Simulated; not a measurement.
# C₃H₁₁BOS: single points with varied inputs

Aim: run C₃H₁₁BOS under a spread of inputs, and see what each costs and gives.

Method: the settings change from run to run; program: unnamed code, Gaussian basis.

## 1. The molecule

The structure was relaxed beforehand with PBE0-D4 in a triple-zeta def2 set.

17 atoms, charge 0, spin multiplicity 1.

Atoms are counted from 1 here; the program's logs count them from 0.

Bond lengths: C1–O2 1.412 Å, C1–H7 1.093 Å, C1–H8 1.090 Å, C1–H9 1.094 Å, O2–B3 1.365 Å, B3–C4 1.573 Å, B3–C5 1.569 Å, C4–H10 1.091 Å, C4–H11 1.097 Å, C4–H12 1.095 Å, C5–H13 1.096 Å, C5–H14 1.095 Å, C5–H15 1.092 Å, S6–H16 1.341 Å, S6–H17 1.344 Å. Angles: O2–C1–H7 111.4°, O2–C1–H8 107.8°, O2–C1–H9 111.2°, H7–C1–H8 108.8°, H7–C1–H9 108.7°, H8–C1–H9 108.9°, C1–O2–B3 122.0°, O2–B3–C4 121.2°, O2–B3–C5 116.1°, C4–B3–C5 122.7°, B3–C4–H10 112.8°, B3–C4–H11 109.6°, B3–C4–H12 112.5°, H10–C4–H11 107.5°, H10–C4–H12 108.1°, H11–C4–H12 106.0°, B3–C5–H13 109.8°, B3–C5–H14 110.7° and more.

## 2. LC-wPBE/6-31++G**

Options: multiplicity 3, the search for lower states set to full.

Contents of in.yaml:

```yaml
crystal:
  periodic: [false, false, false]
  atoms:
    - {symbol: C, position_ang: [-0.796791, -1.524295, -1.212217]}
    - {symbol: O, position_ang: [-0.883725, -0.203456, -0.720647]}
    - {symbol: B, position_ang: [-0.414908, 0.140789, 0.514048]}
    - {symbol: C, position_ang: [0.235816, -0.928604, 1.466158]}
    - {symbol: C, position_ang: [-0.554055, 1.653291, 0.907236]}
    - {symbol: S, position_ang: [2.186912, 1.032020, -1.991998]}
    - {symbol: H, position_ang: [-1.334449, -2.226339, -0.569235]}
    - {symbol: H, position_ang: [-1.248698, -1.541007, -2.204343]}
    - {symbol: H, position_ang: [0.245264, -1.848424, -1.291041]}
    - {symbol: H, position_ang: [0.466068, -0.530360, 2.455352]}
    - {symbol: H, position_ang: [1.175809, -1.287491, 1.028805]}
    - {symbol: H, position_ang: [-0.394937, -1.814641, 1.593773]}
    - {symbol: H, position_ang: [-1.224353, 1.753137, 1.769113]}
    - {symbol: H, position_ang: [0.408249, 2.056939, 1.240489]}
    - {symbol: H, position_ang: [-0.941632, 2.279559, 0.101562]}
    - {symbol: H, position_ang: [2.204865, 2.075757, -1.149617]}
    - {symbol: H, position_ang: [0.851668, 0.912727, -1.897240]}
basis:
  gaussian: {orbitals: "6-31++G**"}
magnetization: {spin_polarized: true, initial_magnetization: 2}
hamiltonian: {xc: {name: LC-wPBE}}
scf: {lower_state_search: full}
output: {forces: true}
```

Command:

```bash
$ dft run in.yaml --threads 4 --pin off --events-out ev --progress --plain --max-ram 11315MiB
```

Standard output (excerpt; [...] marks lines left out):

```text
Functional definition: LC-wPBE
  name "LC-wPBE"
  cite "Vydrov & Scuseria, J. Chem. Phys. 125, 234109 (2006) doi:10.1063/1.2409292"
  cite "Heyd & Scuseria, J. Chem. Phys. 120, 7274 (2004) doi:10.1063/1.1668634"
  cite "Ernzerhof & Perdew, J. Chem. Phys. 109, 3313 (1998) doi:10.1063/1.476928"
  cite "Perdew, Burke & Ernzerhof, Phys. Rev. Lett. 77, 3865 (1996) doi:10.1103/PhysRevLett.77.3865"
  parent pbe
[...]
1850 factors; their error is unknown
684 factors; integrals over basis functions are off by at most 2.5e-5 eV
[...]
mean field -16838.33421017 eV, -618.7973687910 hartree, gradient 1.2e-5 eV, S^2 2.007874; 10 other end points of the search recorded, 0 dependent functions left out
[...]
reference -16838.33421019 eV, -618.7973687918 hartree; 30, 28 occupied and 154, 156 virtual orbitals, 1850 factors
Total energy: -16838.33421019 eV, -618.7973687918 hartree
Atom 0 at    -0.796791    -1.524295    -1.212217 Å, force    -0.034462    -0.211457    -0.066261 eV/Å
Atom 1 at    -0.883725    -0.203456    -0.720647 Å, force     0.115511     0.068195    -0.241967 eV/Å
Atom 2 at    -0.414908     0.140789     0.514048 Å, force    -0.178005     0.223699     0.327080 eV/Å
Atom 3 at     0.235816    -0.928604     1.466158 Å, force     0.064822    -0.136986    -0.010757 eV/Å
Atom 4 at    -0.554055     1.653291     0.907236 Å, force     0.030378     0.018895     0.089128 eV/Å
Atom 5 at     2.186912     1.032020    -1.991998 Å, force     0.768708    -4.788787    -4.015493 eV/Å
Atom 6 at    -1.334449    -2.226339    -0.569235 Å, force    -0.027078     0.010923     0.015615 eV/Å
Atom 7 at    -1.248698    -1.541007    -2.204343 Å, force     0.003282    -0.004518    -0.024251 eV/Å
Atom 8 at     0.245264    -1.848424    -1.291041 Å, force     0.007557    -0.014388    -0.025383 eV/Å
Atom 9 at     0.466068    -0.530360     2.455352 Å, force     0.005146     0.028266     0.001870 eV/Å
Atom 10 at     1.175809    -1.287491     1.028805 Å, force     0.022739    -0.033350     0.035146 eV/Å
Atom 11 at    -0.394937    -1.814641     1.593773 Å, force     0.001799     0.002970     0.001517 eV/Å
Atom 12 at    -1.224353     1.753137     1.769113 Å, force    -0.023796    -0.039819    -0.009857 eV/Å
Atom 13 at     0.408249     2.056939     1.240489 Å, force    -0.007251     0.031867    -0.062093 eV/Å
Atom 14 at    -0.941632     2.279559     0.101562 Å, force     0.014993     0.013665    -0.013834 eV/Å
Atom 15 at     2.204865     2.075757    -1.149617 Å, force    -0.490233     4.344974     3.533432 eV/Å
Atom 16 at     0.851668     0.912727    -1.897240 Å, force    -0.274110     0.485850     0.466108 eV/Å
Dipole moment:    -0.194179    -0.541688    -0.048031 e Å
```

Run time: 49 s. Hardware: 4 threads of Arm Neoverse V2, shared host; peak memory 1 GiB.

Largest force 6.297 eV/Å, dipole 2.77 D, ⟨S²⟩ 2.008.

## 3. revPBE0/6-31G*

Options: atoms shaken by 0.03 Å, density fitting with cc-pVTZ-jkfit, the search for lower states set to off.

Contents of in.yaml:

```yaml
crystal:
  periodic: [false, false, false]
  atoms:
    - {symbol: C, position_ang: [-0.761737, -1.558841, -1.171287]}
    - {symbol: O, position_ang: [-0.787706, -0.224915, -0.744936]}
    - {symbol: B, position_ang: [-0.376100, 0.118284, 0.534873]}
    - {symbol: C, position_ang: [0.265669, -0.946188, 1.475695]}
    - {symbol: C, position_ang: [-0.575705, 1.639905, 0.913018]}
    - {symbol: S, position_ang: [2.164014, 1.110689, -1.976327]}
    - {symbol: H, position_ang: [-1.347568, -2.192282, -0.606359]}
    - {symbol: H, position_ang: [-1.243715, -1.528243, -2.215226]}
    - {symbol: H, position_ang: [0.225002, -1.844811, -1.380247]}
    - {symbol: H, position_ang: [0.447038, -0.547128, 2.448093]}
    - {symbol: H, position_ang: [1.212886, -1.348805, 1.024194]}
    - {symbol: H, position_ang: [-0.385206, -1.847734, 1.585555]}
    - {symbol: H, position_ang: [-1.195450, 1.753346, 1.748644]}
    - {symbol: H, position_ang: [0.437103, 2.026553, 1.266703]}
    - {symbol: H, position_ang: [-0.972657, 2.320705, 0.121761]}
    - {symbol: H, position_ang: [2.229040, 2.087870, -1.130698]}
    - {symbol: H, position_ang: [0.894625, 0.935689, -1.866367]}
basis:
  gaussian: {orbitals: "6-31G*", fitting: {mean_field: cc-pVTZ-jkfit}}
hamiltonian: {xc: {name: revPBE0}}
scf: {lower_state_search: off}
output: {forces: true}
```

Same command.

Standard output (excerpt; [...] marks lines left out):

```text
Functional definition: revPBE0
  name "revPBE0"
  cite "Zhang & Yang, Phys. Rev. Lett. 80, 890 (1998) doi:10.1103/PhysRevLett.80.890"
  cite "Adamo & Barone, J. Chem. Phys. 110, 6158 (1999) doi:10.1063/1.478522"
  cite "Perdew, Burke & Ernzerhof, Phys. Rev. Lett. 77, 3865 (1996) doi:10.1103/PhysRevLett.77.3865"
[...]
846 factors; integrals over basis functions are off by at most 1.5e-1 eV
[...]
mean field -16845.19983838 eV, -619.0496759738 hartree, gradient 8.8e-7 eV, S^2 0.000000; 0 other end points of the search recorded, 0 dependent functions left out
[...]
reference -16845.19986664 eV, -619.0496770124 hartree; 29, 29 occupied and 87, 87 virtual orbitals, 846 factors
Total energy: -16845.19986664 eV, -619.0496770124 hartree
Atom 0 at    -0.761737    -1.558841    -1.171287 Å, force    -1.001549     2.239858    -4.032489 eV/Å
[...]
Atom 9 at     0.447038    -0.547128     2.448093 Å, force     0.416818     0.189855     0.946147 eV/Å
Atom 10 at     1.212886    -1.348805     1.024194 Å, force    -0.533066     0.421804     0.442746 eV/Å
Atom 11 at    -0.385206    -1.847734     1.585555 Å, force     0.275944     0.493988     0.015420 eV/Å
Atom 12 at    -1.195450     1.753346     1.748644 Å, force    -1.208430     0.111849     1.645710 eV/Å
Atom 13 at     0.437103     2.026553     1.266703 Å, force    -1.023857    -0.184102    -0.432519 eV/Å
Atom 14 at    -0.972657     2.320705     0.121761 Å, force     0.376851    -0.595461     0.338596 eV/Å
Atom 15 at     2.229040     2.087870    -1.130698 Å, force    -0.054581     1.170464     1.025544 eV/Å
Atom 16 at     0.894625     0.935689    -1.866367 Å, force    -1.826087    -0.150367     0.242036 eV/Å
Dipole moment:    -0.215503    -0.189102     0.271849 e Å
Checks for a lower state left out: stability, starts, cluster_reference, orbital_swaps, neighbouring_geometries, increment
```

It took 1.1 s on 4 threads of Arm Neoverse V2, shared host.

Largest force 4.720 eV/Å, dipole 1.90 D.

## 4. B97/aug-cc-pVTZ

Options: atoms shaken by 0.08 Å, finite nuclei.

Contents of in.yaml:

```yaml
crystal:
  periodic: [false, false, false]
  atoms:
    - {symbol: C, position_ang: [-0.867952, -1.514036, -1.178895]}
    - {symbol: O, position_ang: [-1.105029, -0.137450, -0.725281]}
    - {symbol: B, position_ang: [-0.332180, 0.226484, 0.444754]}
    - {symbol: C, position_ang: [0.200111, -0.950696, 1.353101]}
    - {symbol: C, position_ang: [-0.531128, 1.435945, 0.929326]}
    - {symbol: S, position_ang: [2.248939, 1.066753, -1.947115]}
    - {symbol: H, position_ang: [-1.240651, -2.293457, -0.603293]}
    - {symbol: H, position_ang: [-1.215724, -1.543017, -2.396208]}
    - {symbol: H, position_ang: [0.210536, -1.848583, -1.413246]}
    - {symbol: H, position_ang: [0.492844, -0.429611, 2.453546]}
    - {symbol: H, position_ang: [1.117608, -1.382460, 0.975699]}
    - {symbol: H, position_ang: [-0.276057, -1.804210, 1.484076]}
    - {symbol: H, position_ang: [-1.255729, 1.789013, 1.690279]}
    - {symbol: H, position_ang: [0.223980, 2.136554, 1.305307]}
    - {symbol: H, position_ang: [-0.840901, 2.402276, -0.082786]}
    - {symbol: H, position_ang: [2.150391, 2.177023, -1.001355]}
    - {symbol: H, position_ang: [0.877462, 0.961857, -1.801869]}
basis:
  gaussian: {orbitals: aug-cc-pVTZ, nuclear_model: gaussian}
hamiltonian: {xc: {name: B97}}
output: {forces: true}
```

Launched as before.

Standard output (excerpt; [...] marks lines left out):

```text
Functional definition: B97
  name "B97"
  cite "Becke, J. Chem. Phys. 107, 8554 (1997) doi:10.1063/1.475007"
[...]
      + integral(e_c_pw_opposite_spin*poly(b97_u_opposite, cos0, cos1, cos2))
2095 factors; their error is unknown
[...]
mean field -16845.81380959 eV, -619.0722389999 hartree, gradient 4.3e-5 eV, S^2 0.000000; 0 other end points of the search recorded, 0 dependent functions left out
[...]
reference -16845.81386152 eV, -619.0722409079 hartree; 29, 29 occupied and 504, 504 virtual orbitals, 2095 factors
Total energy: -16845.81386152 eV, -619.0722409079 hartree
Atom 0 at    -0.867952    -1.514036    -1.178895 Å, force     1.401894     1.745185    -5.714304 eV/Å
Atom 1 at    -1.105029    -0.137450    -0.725281 Å, force     2.280999    -1.649680     0.630515 eV/Å
Atom 2 at    -0.332180     0.226484     0.444754 Å, force    -1.522013   -10.799822    -3.816980 eV/Å
[...]
Atom 7 at    -1.215724    -1.543017    -2.396208 Å, force     0.085431    -0.079174     3.505195 eV/Å
Atom 8 at     0.210536    -1.848583    -1.413246 Å, force    -0.890659     1.199106     0.985722 eV/Å
Atom 9 at     0.492844    -0.429611     2.453546 Å, force    -0.708880    -1.724963    -2.708471 eV/Å
Atom 10 at     1.117608    -1.382460     0.975699 Å, force     0.994166     0.355214    -0.196806 eV/Å
Atom 11 at    -0.276057    -1.804210     1.484076 Å, force    -3.280182    -3.566818     0.815021 eV/Å
Atom 12 at    -1.255729     1.789013     1.690279 Å, force    -0.371446    -1.186669    -0.412015 eV/Å
Atom 13 at     0.223980     2.136554     1.305307 Å, force     1.032594    -0.904543     0.123139 eV/Å
Atom 14 at    -0.840901     2.402276    -0.082786 Å, force     0.401761    -2.976805     2.505399 eV/Å
Atom 15 at     2.150391     2.177023    -1.001355 Å, force     0.469129    -1.593321    -1.436631 eV/Å
Atom 16 at     0.877462     0.961857    -1.801869 Å, force     0.725919    -0.179579    -0.372171 eV/Å
Dipole moment:     0.028260    -0.046688     0.280788 e Å
```

Wall time 41 s (4 threads of Arm Neoverse V2, shared host); peak memory 3.7 GiB.

Largest force 15.613 eV/Å, dipole 1.37 D.

## 5. RPBE/6-31G*

Contents of in.yaml:

```yaml
crystal:
  periodic: [false, false, false]
  atoms:
    - {symbol: C, position_ang: [-0.796791, -1.524295, -1.212217]}
    - {symbol: O, position_ang: [-0.883725, -0.203456, -0.720647]}
    - {symbol: B, position_ang: [-0.414908, 0.140789, 0.514048]}
    - {symbol: C, position_ang: [0.235816, -0.928604, 1.466158]}
    - {symbol: C, position_ang: [-0.554055, 1.653291, 0.907236]}
    - {symbol: S, position_ang: [2.186912, 1.032020, -1.991998]}
    - {symbol: H, position_ang: [-1.334449, -2.226339, -0.569235]}
    - {symbol: H, position_ang: [-1.248698, -1.541007, -2.204343]}
    - {symbol: H, position_ang: [0.245264, -1.848424, -1.291041]}
    - {symbol: H, position_ang: [0.466068, -0.530360, 2.455352]}
    - {symbol: H, position_ang: [1.175809, -1.287491, 1.028805]}
    - {symbol: H, position_ang: [-0.394937, -1.814641, 1.593773]}
    - {symbol: H, position_ang: [-1.224353, 1.753137, 1.769113]}
    - {symbol: H, position_ang: [0.408249, 2.056939, 1.240489]}
    - {symbol: H, position_ang: [-0.941632, 2.279559, 0.101562]}
    - {symbol: H, position_ang: [2.204865, 2.075757, -1.149617]}
    - {symbol: H, position_ang: [0.851668, 0.912727, -1.897240]}
basis:
  gaussian: {orbitals: "6-31G*"}
hamiltonian: {xc: {name: RPBE}}
```

Same command.

Standard output:

```text
Functional definition: RPBE
  name "RPBE"
  cite "Hammer, Hansen & Nørskov, Phys. Rev. B 59, 7413 (1999) doi:10.1103/PhysRevB.59.7413"
  cite "Perdew, Burke & Ernzerhof, Phys. Rev. Lett. 77, 3865 (1996) doi:10.1103/PhysRevLett.77.3865"
  parameter kappa = 0.804
  parameter beta = 0.06672455060314922
  exchange = rpbe_x(kappa = kappa, mu = beta*pi^2/3)
  correlation = pbe_c(beta = beta)
1487 factors; their error is unknown
mean field evaluation 1: about -16836.9931 eV, gradient 7.3e1 eV
mean field evaluation 2: about -16824.0048 eV, gradient 1.0e2 eV
mean field evaluation 4: about -16849.1368 eV, gradient 4.8e0 eV
mean field evaluation 8: about -16849.1854 eV, gradient 7.3e-2 eV
mean field evaluation 16: about -16849.0922 eV, gradient 1.6e-4 eV
mean field -16849.09224308 eV, -619.1927192083 hartree, gradient 4.7e-5 eV, S^2 0.000000; 0 other end points of the search recorded, 0 dependent functions left out
reference -16849.09227374 eV, -619.1927203351 hartree; 29, 29 occupied and 87, 87 virtual orbitals, 1487 factors
Total energy: -16849.09227374 eV, -619.1927203351 hartree
```

Run time: 1.2 s. Hardware: 4 threads of Arm Neoverse V2, shared host.

[end of part 1 of 2]
